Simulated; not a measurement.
# SiGeH5 (doublet): from Hartree-Fock to the top rungs at distance Ge1–H5 along a hydrogen transfer = 2.340 Å, cc-pVDZ

How much of the correlation energy of SiGeH5 (doublet) does each wave-function method recover here?

Computed with an electronic-structure code, Gaussian basis. Level: cc-pVDZ, core rule «outside noble gas», up to 19 orbitals frozen.

The runs, in order: UHF; CCSD(T) on ROHF; CCSD(T) on UHF; BCCD(T) on ROHF; CISD; CCSDT(Q) on ROHF; CCSDT(Q) on UHF; CASSCF and MRCISD+Q, 3 electrons in 3 orbitals; CASSCF and NEVPT2, 3 electrons in 3 orbitals.

## 1. What is computed

The geometry derives from fragments relaxed apart (PBE0/def2-TZVP) and kept rigid, so it is no stationary point. A hydrogen atom is moved between rigid fragments. No spin-orbit coupling is included. The filled d shell of Ge may be among the frozen orbitals whatever the setting's name suggests; the logs give the count.

7 atoms, charge 0, spin multiplicity 2.

Atoms are counted from 1 here; the program's logs count them from 0.

Bond lengths: Ge1–H2 1.534 Å, Ge1–H3 1.534 Å, Ge1–H4 1.534 Å, H5–Si6 1.440 Å, Si6–H7 1.532 Å. Angles: H2–Ge1–H3 109.5°, H2–Ge1–H4 109.5°, H3–Ge1–H4 109.5°, H5–Si6–H7 105.0°.

In the tables R marks a restricted open-shell determinant and U an unrestricted one; 'pair' is the active space of 3 electrons in 3 orbitals; energies count from the table's Hartree-Fock row.

## 2. UHF

Contents of in.yaml:

```yaml
crystal:
  periodic: [false, false, false]
  atoms:
    - {symbol: Ge, position_ang: [-1.051242, 0.014100, 0.000000]}
    - {symbol: H, position_ang: [-1.562692, 1.460699, 0.000001]}
    - {symbol: H, position_ang: [-1.562692, -0.709200, 1.252791]}
    - {symbol: H, position_ang: [-1.562692, -0.709199, -1.252792]}
    - {symbol: H, position_ang: [1.288758, 0.014100, 0.000000]}
    - {symbol: Si, position_ang: [2.728758, 0.014100, 0.000000]}
    - {symbol: H, position_ang: [3.125192, -1.465414, -0.000001]}
basis:
  gaussian: {orbitals: cc-pVDZ}
magnetization: {spin_polarized: true, initial_magnetization: 1}
hamiltonian: {xc: hf}
output: {orbitals: {seedname: orbitals}}
```

The run is started by

```
$ dft run in.yaml --threads 1 --pin off --events-out ev --progress --plain --max-ram 2816MiB --backend cpu
```

Standard output:

```text
Functional definition: HF
  name "HF"
  cite "Fock, Z. Phys. 61, 126 (1930) doi:10.1007/BF01340294"
  parent pbe
  exchange = exact_x
  correlation = 0
726 factors; integrals over basis functions are off by at most 1.3e-3 eV
mean field evaluation 1: about -64408.8681 eV, gradient 8.7e0 eV
mean field evaluation 2: about -64408.8713 eV, gradient 8.7e0 eV
mean field evaluation 4: about -64410.1492 eV, gradient 1.2e0 eV
mean field evaluation 8: about -64410.1918 eV, gradient 1.7e-3 eV
mean field evaluation 16: about -64410.3934 eV, gradient 1.3e-1 eV
mean field evaluation 32: about -64410.1918 eV, gradient 7.4e-3 eV
mean field evaluation 64: about -64407.3772 eV, gradient 3.3e0 eV
mean field evaluation 96: about -64410.1918 eV, gradient 2.0e-5 eV
mean field -64410.39442746 eV, -2367.0383362758 hartree, gradient 3.2e-5 eV, S^2 1.285261; 5 other end points of the search recorded, 0 dependent functions left out
reference -64410.39442746 eV, -2367.0383362758 hartree; 26, 25 occupied and 44, 45 virtual orbitals, 726 factors
Total energy: -64410.39442746 eV, -2367.0383362758 hartree
```

Wall time 4 s (1 thread of AMD EPYC 7R13, shared host).

From the report: ⟨S²⟩ of the determinant 1.285 (pure doublet: 0.75). The determinant is far from a pure spin state, so its energy mixes those of several spin states (harmless only where they are near-degenerate, as at dissociation).

## 3. CCSD(T) on ROHF

in.yaml, as its differences from that of step 2:

```diff
@@ -12,4 +12,4 @@
   gaussian: {orbitals: cc-pVDZ}
-magnetization: {spin_polarized: true, initial_magnetization: 1}
-hamiltonian: {xc: hf}
-output: {orbitals: {seedname: orbitals}}
+magnetization: {spin_polarized: false, initial_magnetization: 1}
+correlation: {method: ccsd_t, electrons: outside_noble_gas}
+output: {forces: true}
```

Launched as before.

Standard output:

```text
Functional definition: HF
  name "HF"
  cite "Fock, Z. Phys. 61, 126 (1930) doi:10.1007/BF01340294"
  parent pbe
  exchange = exact_x
  correlation = 0
726 factors; integrals over basis functions are off by at most 1.3e-3 eV
mean field evaluation 1: about -64408.8593 eV, gradient 1.1e1 eV
mean field evaluation 2: about -64408.8623 eV, gradient 1.1e1 eV
mean field evaluation 4: about -64410.1066 eV, gradient 1.2e0 eV
mean field evaluation 8: about -64410.1282 eV, gradient 1.7e-4 eV
mean field evaluation 16: about -64410.1241 eV, gradient 9.4e-2 eV
mean field evaluation 32: about -64409.8293 eV, gradient 4.5e0 eV
mean field evaluation 64: about -64405.8950 eV, gradient 2.3e-2 eV
mean field evaluation 96: about -64408.7603 eV, gradient 4.5e-3 eV
mean field evaluation 128: about -64405.8955 eV, gradient 3.1e-1 eV
mean field -64410.12823740 eV, -2367.0285539716 hartree, gradient 2.6e-6 eV, S^2 0.750000; 4 other end points of the search recorded, 0 dependent functions left out
mean field evaluation 160: about -64410.1492 eV, gradient 1.2e0 eV
mean field evaluation 192: about -64410.1918 eV, gradient 1.2e-3 eV
mean field evaluation 224: about -64410.1918 eV, gradient 8.3e-4 eV
mean field evaluation 256: about -64410.1918 eV, gradient 1.2e-3 eV
mean field evaluation 288: about -64409.9864 eV, gradient 2.2e0 eV
determinant -64410.12823740 eV, -2367.0285539716 hartree, with singles and doubles -64416.66627618 eV, -2367.2688224649 hartree
determinant -64408.76026556 eV, -2366.9782819338 hartree, with singles and doubles -64415.97785555 eV, -2367.2435234736 hartree
determinant -64409.99032897 eV, -2367.0234859300 hartree, with singles and doubles -64416.66052776 eV, -2367.2686112143 hartree
determinant -64409.99032897 eV, -2367.0234859300 hartree, with singles and doubles -64416.66481007 eV, -2367.2687685865 hartree
determinant -64410.12823740 eV, -2367.0285539716 hartree, with singles and doubles -64416.66628700 eV, -2367.2688228626 hartree
unrestricted determinant -64410.39442746 eV, -2367.0383362758 hartree, S^2 1.2853
19 core orbitals not correlated: weight in the atoms' cores, before any rotation towards them, 0.999 or more for the frozen orbitals, at most 0.000 for the correlated occupied ones
reference -64410.12823740 eV, -2367.0285539716 hartree; 7, 6 occupied and 44, 45 virtual orbitals, 726 factors
second order -5.03906211 eV of doubles, -0.03566403 eV of singles
cycle   1  -6.53805499 eV  change   -5.4e-6 eV  update   2.6e-6
cycle   2  -6.53805718 eV  change   -2.2e-6 eV  update   1.5e-6
perturbative correction -0.13584975 eV, -0.0049923861 hartree
the calculation of the forces begins
Total energy: -64416.80214433 eV, -2367.2738155274 hartree
Atom 0 at    -1.051242     0.014100     0.000000 Å, force    -0.363171     0.017154    -0.000000 eV/Å
Atom 1 at    -1.562692     1.460699     0.000001 Å, force    -0.083901     0.286010     0.000000 eV/Å
Atom 2 at    -1.562692    -0.709200     1.252791 Å, force    -0.067592    -0.146031     0.244899 eV/Å
Atom 3 at    -1.562692    -0.709199    -1.252792 Å, force    -0.067592    -0.146031    -0.244899 eV/Å
Atom 4 at     1.288758     0.014100     0.000000 Å, force    -1.621581    -0.629604     0.000000 eV/Å
Atom 5 at     2.728758     0.014100     0.000000 Å, force     2.773603     0.740529    -0.000000 eV/Å
Atom 6 at     3.125192    -1.465414    -0.000001 Å, force    -0.569764    -0.122028    -0.000000 eV/Å
Dipole moment:     0.095238    -0.083553     0.000000 e Å
```

Run time: 22 s. Hardware: 1 thread of AMD EPYC 7R13, shared host; peak memory 0.33 GiB.

From the report: correlation -6.6739 eV; T1 0.018; largest double amplitude 0.09.

## 4. CCSD(T) on UHF

in.yaml, as its differences from that of step 3:

```diff
@@ -12,3 +12,3 @@
   gaussian: {orbitals: cc-pVDZ}
-magnetization: {spin_polarized: false, initial_magnetization: 1}
+magnetization: {spin_polarized: true, initial_magnetization: 1}
 correlation: {method: ccsd_t, electrons: outside_noble_gas}
```

Same command.

Standard output:

```text
Functional definition: HF
  name "HF"
  cite "Fock, Z. Phys. 61, 126 (1930) doi:10.1007/BF01340294"
  parent pbe
  exchange = exact_x
  correlation = 0
726 factors; integrals over basis functions are off by at most 1.3e-3 eV
mean field evaluation 1: about -64408.8681 eV, gradient 8.7e0 eV
mean field evaluation 2: about -64408.8713 eV, gradient 8.7e0 eV
mean field evaluation 4: about -64410.1492 eV, gradient 1.2e0 eV
mean field evaluation 8: about -64410.1918 eV, gradient 1.7e-3 eV
mean field evaluation 16: about -64410.1918 eV, gradient 1.2e-3 eV
mean field evaluation 32: about -64410.3944 eV, gradient 1.8e-6 eV
mean field evaluation 64: about -64410.1501 eV, gradient 1.1e-2 eV
mean field evaluation 96: about -64406.3587 eV, gradient 1.1e1 eV
mean field evaluation 128: about -64409.3293 eV, gradient 2.7e0 eV
mean field evaluation 160: about -64410.3931 eV, gradient 1.6e-1 eV
mean field evaluation 192: about -64410.3306 eV, gradient 7.9e-1 eV
mean field evaluation 224: about -64410.3944 eV, gradient 4.1e-2 eV
mean field evaluation 256: about -64407.8528 eV, gradient 3.5e0 eV
mean field evaluation 288: about -64409.1300 eV, gradient 5.7e-2 eV
mean field evaluation 320: about -64409.5291 eV, gradient 1.3e-3 eV
mean field evaluation 352: about -64409.5291 eV, gradient 4.6e-4 eV
mean field evaluation 384: about -64410.1897 eV, gradient 2.9e-1 eV
mean field evaluation 416: about -64410.1501 eV, gradient 2.1e-3 eV
mean field evaluation 448: about -64410.1501 eV, gradient 8.4e-3 eV
mean field evaluation 480: about -64407.7517 eV, gradient 2.6e0 eV
mean field evaluation 512: about -64408.8950 eV, gradient 3.2e-3 eV
mean field -64410.39442746 eV, -2367.0383362758 hartree, gradient 1.8e-6 eV, S^2 1.285259; 16 other end points of the search recorded, 0 dependent functions left out
determinant -64410.39442746 eV, -2367.0383362758 hartree, with singles and doubles -64416.58852214 eV, -2367.2659650566 hartree
determinant -64410.15012291 eV, -2367.0293582490 hartree, with singles and doubles -64416.14111378 eV, -2367.2495231029 hartree
determinant -64409.52907577 eV, -2367.0065351878 hartree, with singles and doubles -64415.83338232 eV, -2367.2382141801 hartree
determinant -64409.13013122 eV, -2366.9918742458 hartree, with singles and doubles -64415.41835764 eV, -2367.2229623044 hartree
determinant -64408.89498701 eV, -2366.9832328556 hartree, with singles and doubles -64416.04118375 eV, -2367.2458507420 hartree
determinant -64408.86710624 eV, -2366.9822082562 hartree, with singles and doubles -64415.95395727 eV, -2367.2426452279 hartree
determinant -64407.36147283 eV, -2366.9268772488 hartree, with singles and doubles -64414.37868817 eV, -2367.1847551562 hartree
determinant -64410.39442746 eV, -2367.0383362758 hartree, with singles and doubles -64416.65572649 eV, -2367.2684347709 hartree
determinant -64410.15012291 eV, -2367.0293582490 hartree, with singles and doubles -64416.15468730 eV, -2367.2500219204 hartree
determinant -64408.89498701 eV, -2366.9832328556 hartree, with no singles and doubles
determinant -64410.19183159 eV, -2367.0308910148 hartree, with singles and doubles -64416.67077688 eV, -2367.2689878628 hartree
19 core orbitals not correlated: weight in the atoms' cores, before any rotation towards them, 0.999 or more for the frozen orbitals, at most 0.000 for the correlated occupied ones
reference -64410.39442746 eV, -2367.0383362758 hartree; 7, 6 occupied and 44, 45 virtual orbitals, 726 factors
second order -4.72511069 eV of doubles, -0.00000000 eV of singles
cycle   1  -6.26129770 eV  change    1.3e-6 eV  update   3.9e-6
cycle   2  -6.26129659 eV  change    1.1e-6 eV  update   3.2e-6
cycle   3  -6.26129675 eV  change   -1.6e-7 eV  update   1.7e-6
cycle   4  -6.26129802 eV  change   -1.3e-6 eV  update   1.0e-6
cycle   5  -6.26129850 eV  change   -4.8e-7 eV  update   6.3e-7
perturbative correction -0.13691345 eV, -0.0050314764 hartree
the calculation of the forces begins
WARN: the results are in doubt because the forces break the atoms' symmetry
Total energy: -64416.79263941 eV, -2367.2734662281 hartree
Atom 0 at    -1.051242     0.014100     0.000000 Å, force    -0.364740     0.018514    -0.011387 eV/Å
Atom 1 at    -1.562692     1.460699     0.000001 Å, force    -0.084951     0.285426     0.000427 eV/Å
Atom 2 at    -1.562692    -0.709200     1.252791 Å, force    -0.065373    -0.146026     0.245067 eV/Å
Atom 3 at    -1.562692    -0.709199    -1.252792 Å, force    -0.070597    -0.145795    -0.243810 eV/Å
Atom 4 at     1.288758     0.014100     0.000000 Å, force    -1.627973    -0.650961     0.020325 eV/Å
Atom 5 at     2.728758     0.014100     0.000000 Å, force     2.798357     0.775773    -0.010620 eV/Å
Atom 6 at     3.125192    -1.465414    -0.000001 Å, force    -0.584722    -0.136931    -0.000003 eV/Å
Dipole moment:     0.093053    -0.087471     0.002485 e Å
In doubt: the forces break the atoms' symmetry
```

Run time: 62 s. Hardware: 1 thread of AMD EPYC 7R13, shared host; peak memory 0.33 GiB.

From the report: ⟨S²⟩ of the determinant 1.285 (pure doublet: 0.75); correlation -6.3982 eV; T1 0.085; largest double amplitude 0.12. The determinant is far from a pure spin state, so its energy mixes those of several spin states (harmless only where they are near-degenerate, as at dissociation). Mind the lines of doubt at the end of the log.

## 5. BCCD(T) on ROHF

in.yaml, as its differences from that of step 4:

```diff
@@ -12,4 +12,3 @@
   gaussian: {orbitals: cc-pVDZ}
-magnetization: {spin_polarized: true, initial_magnetization: 1}
-correlation: {method: ccsd_t, electrons: outside_noble_gas}
-output: {forces: true}
+magnetization: {spin_polarized: false, initial_magnetization: 1}
+correlation: {method: bccd_t, electrons: outside_noble_gas}
```

The command is unchanged.

Standard output:

```text
Functional definition: HF
  name "HF"
  cite "Fock, Z. Phys. 61, 126 (1930) doi:10.1007/BF01340294"
  parent pbe
  exchange = exact_x
  correlation = 0
726 factors; integrals over basis functions are off by at most 1.3e-3 eV
mean field evaluation 1: about -64408.8593 eV, gradient 1.1e1 eV
mean field evaluation 2: about -64408.8623 eV, gradient 1.1e1 eV
mean field evaluation 4: about -64410.1066 eV, gradient 1.2e0 eV
mean field evaluation 8: about -64410.1282 eV, gradient 1.7e-4 eV
mean field evaluation 16: about -64410.1241 eV, gradient 9.4e-2 eV
mean field evaluation 32: about -64409.8293 eV, gradient 4.5e0 eV
mean field evaluation 64: about -64405.8950 eV, gradient 2.3e-2 eV
mean field evaluation 96: about -64408.7603 eV, gradient 4.5e-3 eV
mean field evaluation 128: about -64405.8955 eV, gradient 3.1e-1 eV
mean field -64410.12823740 eV, -2367.0285539716 hartree, gradient 2.6e-6 eV, S^2 0.750000; 4 other end points of the search recorded, 0 dependent functions left out
mean field evaluation 160: about -64410.1492 eV, gradient 1.2e0 eV
mean field evaluation 192: about -64410.1918 eV, gradient 1.2e-3 eV
mean field evaluation 224: about -64410.1918 eV, gradient 8.3e-4 eV
mean field evaluation 256: about -64410.1918 eV, gradient 1.2e-3 eV
mean field evaluation 288: about -64409.9864 eV, gradient 2.2e0 eV
determinant -64410.12823740 eV, -2367.0285539716 hartree, with singles and doubles -64416.66627618 eV, -2367.2688224649 hartree
determinant -64408.76026556 eV, -2366.9782819338 hartree, with singles and doubles -64415.97785555 eV, -2367.2435234736 hartree
determinant -64409.99032897 eV, -2367.0234859300 hartree, with singles and doubles -64416.66052776 eV, -2367.2686112143 hartree
determinant -64409.99032897 eV, -2367.0234859300 hartree, with singles and doubles -64416.66481007 eV, -2367.2687685865 hartree
determinant -64410.12823740 eV, -2367.0285539716 hartree, with singles and doubles -64416.66628700 eV, -2367.2688228626 hartree
unrestricted determinant -64410.39442746 eV, -2367.0383362758 hartree, S^2 1.2853
19 core orbitals not correlated: weight in the atoms' cores, before any rotation towards them, 0.999 or more for the frozen orbitals, at most 0.000 for the correlated occupied ones
reference -64410.12823740 eV, -2367.0285539716 hartree; 7, 6 occupied and 44, 45 virtual orbitals, 726 factors
second order -5.03906211 eV of doubles, -0.03566403 eV of singles
cycle   1  -6.53567294 eV  change    2.4e-3 eV  update   3.4e-3
cycle   2  -6.53379791 eV  change    1.9e-3 eV  update   1.2e-3
cycle   3  -6.53329782 eV  change    5.0e-4 eV  update   6.1e-4
cycle   4  -6.53347507 eV  change   -1.8e-4 eV  update   2.2e-4
cycle   5  -6.53347415 eV  change    9.2e-7 eV  update   7.1e-5
cycle   6  -6.53345076 eV  change    2.3e-5 eV  update   2.9e-5
cycle   7  -6.53344983 eV  change    9.3e-7 eV  update   1.2e-5
perturbative correction -0.14075429 eV, -0.0051726246 hartree
Total energy: -64416.80244152 eV, -2367.2738264488 hartree
```

Wall time 16 s (1 thread of AMD EPYC 7R13, shared host); peak memory 0.3 GiB.

From the report: correlation -6.6742 eV; largest double amplitude 0.10.

## 6. CISD

in.yaml, as its differences from that of step 5:

```diff
@@ -13,2 +13,2 @@
 magnetization: {spin_polarized: false, initial_magnetization: 1}
-correlation: {method: bccd_t, electrons: outside_noble_gas}
+correlation: {active_space: {ras: {orbitals: [6, 1, 44], electrons: 13, max_holes: 2, max_particles: 2}, fixed_orbitals: true}}
```

Launched as before.

Standard output:

```text
Functional definition: HF
  name "HF"
  cite "Fock, Z. Phys. 61, 126 (1930) doi:10.1007/BF01340294"
  parent pbe
  exchange = exact_x
  correlation = 0
726 factors; integrals over basis functions are off by at most 1.3e-3 eV
mean field evaluation 1: about -64408.8593 eV, gradient 1.1e1 eV
mean field evaluation 2: about -64408.8623 eV, gradient 1.1e1 eV
mean field evaluation 4: about -64410.1066 eV, gradient 1.2e0 eV
mean field evaluation 8: about -64410.1282 eV, gradient 1.7e-4 eV
mean field evaluation 16: about -64408.7603 eV, gradient 1.9e-2 eV
mean field evaluation 32: about -64408.7603 eV, gradient 1.2e-5 eV
mean field -64410.12823740 eV, -2367.0285539716 hartree, gradient 2.6e-6 eV, S^2 0.750000; 4 other end points of the search recorded, 0 dependent functions left out
reference -64410.12823740 eV, -2367.0285539716 hartree; 26, 25 occupied and 44, 45 virtual orbitals, 726 factors
state -64416.00355924 eV, -2367.2444680665 hartree
Total energy: -64416.00355924 eV, -2367.2444680665 hartree
```

It took 7 s on 1 thread of AMD EPYC 7R13, shared host.

From the report: 94,606 determinants.

## 7. CCSDT(Q) on ROHF

in.yaml, as its differences from that of step 6:

```diff
@@ -13,2 +13,2 @@
 magnetization: {spin_polarized: false, initial_magnetization: 1}
-correlation: {active_space: {ras: {orbitals: [6, 1, 44], electrons: 13, max_holes: 2, max_particles: 2}, fixed_orbitals: true}}
+correlation: {method: ccsdt_q, electrons: outside_noble_gas}
```

The run is started by

```
$ dft run in.yaml --threads 2 --pin off --events-out ev --progress --plain --max-ram 16896MiB --backend cuda --devices 0, --max-vram 18GiB
```

Standard output:

```text
Functional definition: HF
  name "HF"
  cite "Fock, Z. Phys. 61, 126 (1930) doi:10.1007/BF01340294"
  parent pbe
  exchange = exact_x
  correlation = 0
1380 factors; integrals over basis functions are off by at most 2.3e-7 eV
mean field evaluation 1: about -64408.8595 eV, gradient 1.1e1 eV
mean field evaluation 2: about -64408.8625 eV, gradient 1.1e1 eV
mean field evaluation 4: about -64410.1074 eV, gradient 1.2e0 eV
mean field evaluation 8: about -64410.1284 eV, gradient 1.7e-4 eV
mean field evaluation 16: about -64410.1248 eV, gradient 9.3e-2 eV
mean field evaluation 32: about -64409.8294 eV, gradient 4.5e0 eV
mean field evaluation 64: about -64405.8952 eV, gradient 2.4e-2 eV
mean field evaluation 96: about -64405.8757 eV, gradient 1.2e0 eV
mean field evaluation 128: about -64405.8952 eV, gradient 2.0e-3 eV
mean field -64410.12835958 eV, -2367.0285584615 hartree, gradient 2.2e-6 eV, S^2 0.750000; 4 other end points of the search recorded, 0 dependent functions left out
mean field evaluation 160: about -64410.3776 eV, gradient 3.9e-1 eV
mean field evaluation 192: about -64410.1729 eV, gradient 6.7e-1 eV
mean field evaluation 224: about -64410.1920 eV, gradient 2.3e-5 eV
determinant -64410.12835958 eV, -2367.0285584615 hartree, with singles and doubles -64416.66640133 eV, -2367.2688270641 hartree
determinant -64408.76038801 eV, -2366.9782864337 hartree, with singles and doubles -64415.97797542 eV, -2367.2435278787 hartree
determinant -64409.99044903 eV, -2367.0234903421 hartree, with singles and doubles -64416.66065327 eV, -2367.2686158269 hartree
determinant -64409.99044903 eV, -2367.0234903421 hartree, with singles and doubles -64416.66493463 eV, -2367.2687731640 hartree
determinant -64410.12835958 eV, -2367.0285584615 hartree, with singles and doubles -64416.66641242 eV, -2367.2688274719 hartree
unrestricted determinant -64410.39455459 eV, -2367.0383409478 hartree, S^2 1.2853
19 core orbitals not correlated: weight in the atoms' cores, before any rotation towards them, 0.999 or more for the frozen orbitals, at most 0.000 for the correlated occupied ones
reference -64410.12835958 eV, -2367.0285584615 hartree; 7, 6 occupied and 44, 45 virtual orbitals, 1380 factors
second order -5.03912728 eV of doubles, -0.03566398 eV of singles
cycle   1  -6.10178163 eV  change    -1.0e0 eV  update   8.9e-2
cycle   2  -6.65781163 eV  change   -5.6e-1 eV  update   4.0e-2
cycle   3  -6.70094639 eV  change   -4.3e-2 eV  update   1.5e-2
cycle   4  -6.70883894 eV  change   -7.9e-3 eV  update   8.3e-3
cycle   5  -6.70874847 eV  change    9.0e-5 eV  update   3.8e-3
cycle   6  -6.70685958 eV  change    1.9e-3 eV  update   2.0e-3
cycle   7  -6.70783930 eV  change   -9.8e-4 eV  update   9.4e-4
cycle   8  -6.70867218 eV  change   -8.3e-4 eV  update   4.7e-4
cycle   9  -6.70851751 eV  change    1.5e-4 eV  update   2.5e-4
cycle  10  -6.70829376 eV  change    2.2e-4 eV  update   1.4e-4
cycle  11  -6.70827471 eV  change    1.9e-5 eV  update   8.3e-5
cycle  12  -6.70833085 eV  change   -5.6e-5 eV  update   4.6e-5
cycle  13  -6.70838976 eV  change   -5.9e-5 eV  update   2.2e-5
cycle  14  -6.70840297 eV  change   -1.3e-5 eV  update   9.3e-6
cycle  15  -6.70839461 eV  change    8.4e-6 eV  update   4.4e-6
cycle  16  -6.70838961 eV  change    5.0e-6 eV  update   2.4e-6
cycle  17  -6.70838796 eV  change    1.6e-6 eV  update   1.2e-6
cycle  18  -6.70838838 eV  change   -4.2e-7 eV  update   7.4e-7
cycle  19  -6.70838938 eV  change   -1.0e-6 eV  update   4.2e-7
perturbative correction -0.00469427 eV, -0.0001725111 hartree
Total energy: -64416.84144322 eV, -2367.2752597351 hartree
```

Run time: 6 s. Hardware: 1 × H100 (card shared with other runs) with 2 threads of AMD EPYC 7R13, shared host; peak host memory 0.91 GiB.

From the report: correlation -6.7131 eV; T1 0.018; largest double amplitude 0.11.

(Part 1 of 2 ends here.)
